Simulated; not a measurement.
# CO on a Ir(111) slab cut from the Fm-3m phase: a line through a two-coordinate scan, part 2 of 4

Aim: follow the energy of CO on a Ir(111) slab cut from the Fm-3m phase (12 atoms of substrate and one adsorbate in a 2 × 2 cell) along one coordinate, tilt of the C13-O14 axis from the surface normal, with the other held at height of C13 above the plane of Ir9 = 1.88 Å.

DFT PBE, scalar-relativistic, plane waves, PAW. The steps go on from the part before.

### 5 The run at (15°, 1.88 Å)

Contents of input.yaml:

```yaml
crystal:
  lattice:
    - [5.4739356551, 0.0, 0.0]
    - [-2.7369678276, 4.740567336, 0.0]
    - [0.0, 0.0, 22.3428625878]
  atoms:
    - { symbol: Ir, position: [0.3333333333, 0.1666666667, 0.1790280894] }
    - { symbol: Ir, position: [0.3333333333, 0.6666666667, 0.1790280894] }
    - { symbol: Ir, position: [0.8333333333, 0.1666666667, 0.1790280894] }
    - { symbol: Ir, position: [0.8333333333, 0.6666666667, 0.1790280894] }
    - { symbol: Ir, position: [0.1666666667, 0.3333333333, 0.2762161752] }
    - { symbol: Ir, position: [0.1666666667, 0.8333333333, 0.2762161752] }
    - { symbol: Ir, position: [0.6666666667, 0.3333333333, 0.2762161752] }
    - { symbol: Ir, position: [0.6666666667, 0.8333333333, 0.2762161752] }
    - { symbol: Ir, position: [0.0, 0.0, 0.3734016872] }
    - { symbol: Ir, position: [0.0, 0.5, 0.3734016872] }
    - { symbol: Ir, position: [0.5, 0.0, 0.3734016872] }
    - { symbol: Ir, position: [0.5, 0.5, 0.3734016872] }
    - { symbol: C, position: [0.0, 0.0, 0.4575448892] }
    - { symbol: O, position: [0.0316660508, -0.0316660508, 0.5076939672] }
basis:
  ecutwfc: 420
kpoints:
  mp_grid: { grid: [6, 6, 1] }
hamiltonian:
  xc: pbe
scf:
  occupations: { method: gaussian, width: 0.1 }
output:
  forces: true
  eigenvalues: true
efield:
  axis: 3
  dipole_correction: true
  ramp_width: 0.04
```

Launch:

```console
dft run input.yaml --threads 4 --pin off --max-ram 12288MiB --backend cpu --events-out ev --progress --plain --runs-dir out
```

What it wrote (excerpt; [...] marks lines left out):

```text
[...]
SCF converged after 10 iterations
Free energy (F): -144034.499726 eV
[...]
E sigma→0 (E₀):  -144034.469127 eV
Entropy (-TS):   -0.061197 eV (-4.371 meV/atom)
Fermi energy:    4.077331 eV
Dipole field:    D = -0.006232 V/Å  (p = -0.019967 e·Å, saw-weighted, corrected)
Work function:   Φ+ = 5.5196 eV   Φ− = 5.3804 eV
[...]
  atom   2  Ir    -0.00449893     0.00259746    -0.50806531
  atom   3  Ir     0.14077399    -0.08127590     0.07397719
  atom   4  Ir     0.01522518     0.16169405     0.09200713
  atom   5  Ir     0.01096776     0.18622914    -0.33191897
  atom   6  Ir     0.07177581    -0.04143978    -0.09062112
  atom   7  Ir    -0.00727704     0.00420140     0.04842923
  atom   8  Ir    -0.15579529    -0.10261293    -0.33191897
[...]
--- Band table (eV; the first three rows and the last of 13) ---
[...]
```

Wall time 24 s (4 threads of Arm Neoverse V2, shared host); peak memory 1.9 GiB.

From the log: work function 5.52 eV (top face), 5.38 eV (bottom face); dipole along +c -0.020 e·Å per cell.

### 6 The run at (30°, 1.88 Å)

input.yaml: that of step 5 with these lines changed.

```diff
@@ -19,3 +19,3 @@
     - { symbol: C, position: [0.0, 0.0, 0.4575448892] }
-    - { symbol: O, position: [0.0316660508, -0.0316660508, 0.5076939672] }
+    - { symbol: O, position: [0.0611741126, -0.0611741126, 0.5025073225] }
 basis:
```

Launch:

```console
dft run input.yaml --threads 4 --pin off --max-ram 12288MiB --backend cpu --events-out ev --progress --plain --runs-dir out
```

What it wrote:

```text
Warning: RAYON_NUM_THREADS=4 ignored (pool sized by the plan → 4); use --threads N
Engine: dft, aarch64-unknown-linux-gnu
Pseudopotentials: kind: paw
Pseudopotential: Ir, paw, valence charge 17, recommended cutoff 420 eV (normal), Ir.paw
Pseudopotential: C, paw, valence charge 4, recommended cutoff 420 eV (normal), C.paw
Pseudopotential: O, paw, valence charge 6, recommended cutoff 420 eV (normal), O.paw
Functional definition: PBE
  parameter kappa = 0.804
  parameter beta = 0.06672455060314922
  exchange = pbe_x(kappa = kappa, mu = beta*pi^2/3)
  correlation = pbe_c(beta = beta)
Crystal: 14 atoms, lattice volume = 579.787 Å³
Basis set: ecut = 420 eV, 11277 PW (Γ), exchange–correlation on 80×80×300 points (8 copies of the dense FFT grid, shifted against one another)
Bands: 129, of which v1, the nominal top of the filled ones, is band 107 counted from 1 (106 counted from 0)
Symmetry: 2 space group operations
Space group: Cm (ITA 8), of the structure as read, at distance tolerance 8.3e-5 Å
k-points: 13 of 36 (time reversal used)
Non-local potential: Ir, projectors of the file, l = 0: 3, l = 1: 2, l = 2: 2, l = 3: 1
Non-local potential: C, projectors of the file, l = 0: 2, l = 1: 2, l = 2: 1
Non-local potential: O, projectors of the file, l = 0: 2, l = 1: 2, l = 2: 1
PAW form: soft (Blöchl's): semilocal exchange-correlation on the pseudo side does not see the compensation charge
PAW one-centre angular grid: Ir, 590 points (default); XC on 64 Gauss nodes
PAW one-centre angular grid: C, 110 points (default); XC on 64 Gauss nodes
PAW one-centre angular grid: O, 110 points (default); XC on 64 Gauss nodes
Initial density: superposition of atomic densities (neutral atoms: chi_scale 0, normalization atom), corrected by the library's trained network
Initial wavefunctions: pseudopotential atomic-orbital guess
Functional: x = pbe(κ = 0.804, μ = 0.2195149727645171), c = pbe(β = 0.06672455060314922)
SCF iter   1: F=—  HF=-144034.241434 eV  |F-HF|=—  |Δ(HF+E_count)|=         —  Δρ=8.32e-3  dr2=2.51e0  ethr=1.77e-3  p=-0.054 e·Å  D=-1.67e-2 V/Å  ΔV_dip=0.37 eV  dr2_dipole=5.39e-1  V_vac-E_F(+/−)=5.59/5.21 eV  ⟨swp⟩=8.4  Hψ=7412  notcnv=0  defer=24
efield: sawtooth ramp at fractional position 0.8208 (placed from the atoms, in the widest stretch of the axis that holds none; the zero of the levels goes with the place), width 0.0400; the density the first Hamiltonian is built on has a dipole p = -0.054 e·Å; the dipole correction subtracts the counter field D = -1.67e-2 V/Å, which shifts the + side's vacuum level by +0.37 eV against the − side's; the planar-averaged density in the ramp window peaks in size at 4.9e-5 e/Å³
preconditioner: auto → LDOS  [metal: Δε(μ)=0.078 eV  Ē_g=6.578 eV  σ=0.100 eV  W_gap=0.41  n_scr=100 (ndim 8)  ℏωp=16.8 eV  f_vac=0.605  D(μ)=10.40/eV (n_scr^D=66)  β→1.0]
SCF iter   2: F=—  HF=-144034.240716 eV  |F-HF|=—  |Δ(HF+E_count)|=   7.18e-4  Δρ=6.48e-3  dr2=1.52e0  ethr=1.18e-3  p=-0.000 e·Å  D=-6.07e-5 V/Å  ΔV_dip=0.00 eV  dr2_dipole=3.19e-1  V_vac-E_F(+/−)=5.32/5.32 eV  ⟨swp⟩=2.0  Hψ=2031  notcnv=0  defer=128
SCF iter   3: F=—  HF=-144034.190333 eV  |F-HF|=—  |Δ(HF+E_count)|=   5.04e-2  Δρ=9.74e-4  dr2=1.78e-2  ethr=7.10e-4  p=-0.012 e·Å  D=-3.66e-3 V/Å  ΔV_dip=0.08 eV  dr2_dipole=2.27e-3  V_vac-E_F(+/−)=5.43/5.35 eV  ⟨swp⟩=1.5  Hψ=1560  notcnv=0  defer=136
SCF iter   4: F=—  HF=-144034.187383 eV  |F-HF|=—  |Δ(HF+E_count)|=   2.95e-3  Δρ=2.21e-4  dr2=4.80e-4  ethr=8.33e-6  p=-0.007 e·Å  D=-2.29e-3 V/Å  ΔV_dip=0.05 eV  dr2_dipole=2.24e-5  V_vac-E_F(+/−)=5.42/5.37 eV  ⟨swp⟩=2.2  Hψ=2276  notcnv=0  defer=136
SCF iter   5: F=—  HF=-144034.187476 eV  |F-HF|=—  |Δ(HF+E_count)|=   9.27e-5  Δρ=8.14e-5  dr2=4.98e-5  ethr=2.24e-7  p=-0.006 e·Å  D=-1.90e-3 V/Å  ΔV_dip=0.04 eV  dr2_dipole=3.22e-8  V_vac-E_F(+/−)=5.42/5.38 eV  ⟨swp⟩=3.2  Hψ=3340  notcnv=0  defer=136
SCF iter   6: F=—  HF=-144034.188002 eV  |F-HF|=—  |Δ(HF+E_count)|=   5.26e-4  Δρ=3.62e-5  dr2=2.04e-5  ethr=2.33e-8  p=-0.006 e·Å  D=-1.75e-3 V/Å  ΔV_dip=0.04 eV  dr2_dipole=2.11e-6  V_vac-E_F(+/−)=5.42/5.38 eV  ⟨swp⟩=2.3  Hψ=2942  notcnv=0  defer=91
SCF iter   7: F=—  HF=-144034.188003 eV  |F-HF|=—  |Δ(HF+E_count)|=   1.83e-6  Δρ=1.63e-5  dr2=2.98e-6  ethr=9.51e-9  p=-0.005 e·Å  D=-1.71e-3 V/Å  ΔV_dip=0.04 eV  dr2_dipole=2.70e-7  V_vac-E_F(+/−)=5.42/5.38 eV  ⟨swp⟩=2.2  Hψ=2294  notcnv=0  defer=91
SCF iter   8: F=—  HF=-144034.188004 eV  |F-HF|=—  |Δ(HF+E_count)|=   4.68e-7  Δρ=6.22e-6  dr2=5.56e-7  ethr=1.39e-9  p=-0.005 e·Å  D=-1.70e-3 V/Å  ΔV_dip=0.04 eV  dr2_dipole=4.50e-12  V_vac-E_F(+/−)=5.42/5.38 eV  ⟨swp⟩=2.8  Hψ=2809  notcnv=0  defer=91
SCF iter   9: F=—  HF=-144034.188004 eV  |F-HF|=—  |Δ(HF+E_count)|=   1.46e-7  Δρ=3.00e-6  dr2=1.16e-7  ethr=2.60e-10  p=-0.005 e·Å  D=-1.70e-3 V/Å  ΔV_dip=0.04 eV  dr2_dipole=2.50e-9  V_vac-E_F(+/−)=5.42/5.38 eV  ⟨swp⟩=2.4  Hψ=2732  notcnv=0  defer=91
SCF iter  10: F=-144034.188004 eV  HF=-144034.188004 eV  |F-HF|=3.63e-8  |Δ(HF+E_count)|=   5.55e-8  Δρ=9.94e-7  dr2=6.97e-9  ethr=4.67e-11  p=-0.005 e·Å  D=-1.70e-3 V/Å  ΔV_dip=0.04 eV  dr2_dipole=1.82e-10  V_vac-E_F(+/−)=5.42/5.38 eV  ⟨swp⟩=17.6  Hψ=7503  notcnv=0
SCF 1 converged in 10 iterations: F = -144034.188004 eV  dr2 = 6.97e-9
SCF converged after 10 iterations
Free energy (F): -144034.188004 eV
Harris-Foulkes:  -144034.188004 eV  (|F-HF|=3.63e-8)
Internal energy: -144034.124274 eV  (E = F + TS)
E sigma→0 (E₀):  -144034.156139 eV
Entropy (-TS):   -0.063731 eV (-4.552 meV/atom)
Fermi energy:    4.111262 eV
Dipole field:    D = -0.001715 V/Å  (p = -0.005496 e·Å, saw-weighted, corrected)
Work function:   Φ+ = 5.4178 eV   Φ− = 5.3795 eV
Levels:          The Fermi level and band energies are counted from a zero that moves with the ramp; work functions are not
--- Per-component energies (eV) ---
  E_band       = -5400.267553
  E_kinetic    = 7714.150809
  E_local      = -296869.073883  (includes V_loc(G=0)·N_el)
  E_nonlocal   = 952.385564
  E_hartree    = 144680.549430
  E_xc         = -3322.095321
  E_vxc        = -3733.554990  (∫ρ·V_xc dr)
  E_paw        = -110937.912306  (= ΣΔE_a)
  E_vpaw       = -2824.845666  (= ΣTr[D̂ρ^β])
  E_aug_tail   = 0.003130  (compensation charges beyond the density's cutoff)
  E_efield     = 0.000005  (sawtooth field / dipole correction)
  E_vefield    = -0.449580  (∫n·V_field dr)
  E_ewald      = 113747.868299
  E_smearing   = -0.063731  (= −TS)
  E_closure    = 0.000000  (closes the sum)
  Σ components = -144034.188004   (vs F -144034.188004, Δ=0.00e0)
--- Forces (eV/Å), atoms counted from 1 ---
  atom   1  Ir    -0.12221079    -0.10719584     0.09481072
  atom   2  Ir    -0.01275502     0.00736411    -0.47412212
  atom   3  Ir     0.13946707    -0.08052135     0.05796722
  atom   4  Ir     0.03172892     0.15943556     0.09481072
  atom   5  Ir     0.01853684     0.22608554    -0.41387333
  atom   6  Ir     0.01742096    -0.01005800     0.07481831
  atom   7  Ir    -0.01722130     0.00994272     0.03709325
  atom   8  Ir    -0.18652740    -0.12909614    -0.41387333
  atom   9  Ir    -0.49447997     0.28548815     1.24613936
  atom  10  Ir    -0.06952232     0.01652332    -0.30307521
  atom  11  Ir    -0.04907077     0.05194643    -0.30307521
  atom  12  Ir     0.04387695    -0.02533237    -0.27024130
  atom  13  C      1.74669270    -1.00845350    -0.08056400
  atom  14  O     -1.04594392     0.60387600     0.65317233
  max |Σ_I F_I| component: 1.26e-5 eV/Å
--- Band table (eV; the first three rows and the last of 13) ---
  k-point 0: bands = ["-88.8705", "-88.8243", "-88.8064", "-88.7809", "-88.7130", "-88.2355", "-88.2050", "-88.2034", "-88.1337", "-88.1175", "-88.1075", "-88.1011", "-46.0622", "-46.0185", "-46.0043", "-45.9535", "-45.8247", "-45.8029", "-45.7772", "-45.6991", "-45.5929", "-45.5845", "-45.5747", "-45.5332", "-45.5305", "-45.4312", "-45.4264", "-45.3657", "-45.3239", "-45.3234", "-45.2757", "-45.0446", "-45.0382", "-45.0345", "-45.0018", "-45.0014", "-44.9729", "-44.9462", "-44.9457", "-44.9003", "-44.8930", "-44.8826", "-44.8794", "-44.8692", "-44.8192", "-44.8176", "-44.8111", "-44.8085", "-19.4458", "-6.3498", "-5.5387", "-3.8876", "-3.5815", "-3.4979", "-3.3485", "-3.3419", "-3.1692", "-2.9869", "-2.9821", "-2.7083", "-2.6874", "-2.6169", "-2.3662", "-2.2562", "-2.2087", "-2.0230", "-2.0171", "-1.9622", "-0.5377", "-0.5009", "-0.4740", "0.2101", "0.2195", "0.2647", "0.3083", "0.3096", "0.4855", "0.6899", "0.6992", "0.7318", "0.8091", "0.8101", "0.8642", "1.2550", "1.2556", "1.4209", "1.4322", "1.7159", "2.4627", "2.5538", "2.8755", "2.8962", "2.9033", "2.9406", "2.9934", "2.9962", "3.4489", "3.6557", "3.6565", "4.1992", "4.4341", "4.4364", "4.4557", "4.5103", "4.6196", "4.7474", "4.7718", "4.8562", "4.9010", "4.9746", "4.9815", "4.9838", "5.0245", "5.5051", "5.5059", "5.5898", "5.6527", "5.6541", "5.6826", "6.2903", "6.7656", "7.0470", "7.3269", "7.3312", "7.5423", "7.7094", "8.4213", "8.4315", "9.1224"]
  k-point 1: bands = ["-88.8693", "-88.8237", "-88.8078", "-88.7813", "-88.7129", "-88.2334", "-88.2059", "-88.2043", "-88.1320", "-88.1179", "-88.1089", "-88.1015", "-46.0448", "-45.9916", "-45.9789", "-45.9411", "-45.8218", "-45.8022", "-45.7713", "-45.6976", "-45.6146", "-45.5902", "-45.5736", "-45.5260", "-45.5239", "-45.4658", "-45.4388", "-45.3418", "-45.3071", "-45.3001", "-45.2577", "-45.0525", "-45.0377", "-45.0310", "-45.0001", "-44.9992", "-44.9881", "-44.9661", "-44.9432", "-44.9024", "-44.9017", "-44.8872", "-44.8800", "-44.8690", "-44.8523", "-44.8418", "-44.8265", "-44.8161", "-19.4457", "-6.2079", "-5.4102", "-3.6808", "-3.4453", "-3.3123", "-3.2581", "-3.1480", "-3.0148", "-2.8673", "-2.8271", "-2.6293", "-2.5926", "-2.4965", "-2.2830", "-2.2211", "-2.1564", "-1.8756", "-1.7561", "-1.7244", "-0.5331", "-0.5081", "-0.4454", "0.0219", "0.2999", "0.3177", "0.3336", "0.3616", "0.4462", "0.4763", "0.5095", "0.5545", "0.7728", "0.9418", "1.0599", "1.1899", "1.2639", "1.3469", "1.4643", "1.4711", "2.2008", "2.3030", "2.5273", "2.6364", "2.7100", "2.8098", "2.8578", "2.8958", "3.0371", "3.4925", "3.5511", "3.6288", "3.7082", "3.8365", "4.2487", "4.2826", "4.3219", "4.3762", "4.4070", "4.4878", "4.6038", "4.6351", "4.7107", "4.8124", "5.1771", "5.1866", "5.2369", "5.2549", "5.3196", "5.6086", "6.2289", "6.3078", "6.7713", "6.9732", "7.2553", "7.5678", "7.8529", "8.2690", "8.7093", "9.2374", "9.4753"]
  k-point 2: bands = ["-88.8666", "-88.8218", "-88.8115", "-88.7822", "-88.7127", "-88.2282", "-88.2102", "-88.2045", "-88.1275", "-88.1186", "-88.1130", "-88.1020", "-46.0102", "-45.9341", "-45.9271", "-45.8767", "-45.8203", "-45.7992", "-45.7609", "-45.7014", "-45.6717", "-45.6245", "-45.5757", "-45.5526", "-45.5073", "-45.4853", "-45.4625", "-45.2936", "-45.2632", "-45.2256", "-45.2085", "-45.0784", "-45.0383", "-45.0259", "-45.0166", "-45.0163", "-44.9979", "-44.9916", "-44.9507", "-44.9351", "-44.9264", "-44.9225", "-44.8985", "-44.8861", "-44.8803", "-44.8657", "-44.8484", "-44.8304", "-19.4455", "-6.0010", "-4.8961", "-3.5533", "-3.2845", "-2.9470", "-2.7600", "-2.6908", "-2.6273", "-2.5558", "-2.4334", "-2.4216", "-2.3177", "-2.2323", "-2.0725", "-1.9248", "-1.8593", "-1.5341", "-1.1080", "-1.0830", "-0.6079", "-0.5840", "-0.5351", "-0.3704", "-0.2329", "-0.1153", "0.0106", "0.3061", "0.4055", "0.6115", "0.6467", "0.8763", "0.9032", "0.9764", "1.0132", "1.0216", "1.0623", "1.1867", "1.2704", "1.5055", "1.7495", "1.7981", "1.9787", "2.0648", "2.0938", "2.1079", "2.1606", "2.4373", "2.4850", "2.5673", "2.6372", "2.8157", "3.2869", "3.4124", "3.4254", "3.5892", "3.6721", "3.7527", "3.8608", "3.9599", "4.1224", "4.3010", "4.3097", "4.5414", "4.7706", "4.9075", "4.9877", "5.1002", "5.1374", "5.9702", "6.6953", "6.9015", "7.0650", "7.2608", "7.5456", "7.7677", "8.1829", "8.5306", "9.4924", "9.7476", "10.0441"]
  k-point 12: bands = ["-88.8643", "-88.8271", "-88.8064", "-88.7843", "-88.7126", "-88.2227", "-88.2164", "-88.2035", "-88.1269", "-88.1190", "-88.1083", "-88.1075", "-45.9840", "-45.9129", "-45.8878", "-45.8443", "-45.7828", "-45.7790", "-45.7549", "-45.7392", "-45.6994", "-45.6741", "-45.6368", "-45.5286", "-45.5050", "-45.4744", "-45.4645", "-45.2673", "-45.2321", "-45.1964", "-45.1099", "-45.0940", "-45.0735", "-45.0459", "-45.0376", "-45.0207", "-45.0106", "-45.0000", "-44.9918", "-44.9824", "-44.9378", "-44.9030", "-44.9021", "-44.8879", "-44.8840", "-44.8713", "-44.8635", "-44.8429", "-19.4454", "-5.9403", "-4.0822", "-4.0698", "-3.3006", "-2.6728", "-2.6611", "-2.4871", "-2.3401", "-2.1447", "-2.1388", "-2.1031", "-2.0953", "-2.0499", "-1.9108", "-1.4976", "-1.4306", "-1.1049", "-1.0157", "-0.9912", "-0.9579", "-0.6910", "-0.6503", "-0.6181", "-0.4209", "-0.1281", "-0.0595", "0.3603", "0.4555", "0.6421", "0.6975", "0.7707", "0.8175", "0.8268", "0.9006", "1.0374", "1.1214", "1.1554", "1.1953", "1.2067", "1.2268", "1.2607", "1.2654", "1.4076", "1.5164", "1.9740", "2.0169", "2.4288", "2.5184", "2.5777", "2.6382", "2.7805", "2.9258", "2.9579", "3.0575", "3.1216", "3.2138", "3.5429", "3.6427", "3.6719", "3.7437", "3.8231", "4.2228", "4.5319", "4.8045", "4.9286", "4.9354", "5.1732", "5.3567", "6.2136", "6.6791", "6.7063", "7.1073", "7.3324", "7.5806", "8.3798", "8.4886", "9.0118", "9.1443", "9.7523", "10.4546"]
```

Run time: 22 s. Hardware: 4 threads of Arm Neoverse V2, shared host; peak memory 1.9 GiB.

From the log: work function 5.42 eV (top face), 5.38 eV (bottom face); dipole along +c -0.005 e·Å per cell.

(Continued in part 3 of 4.)
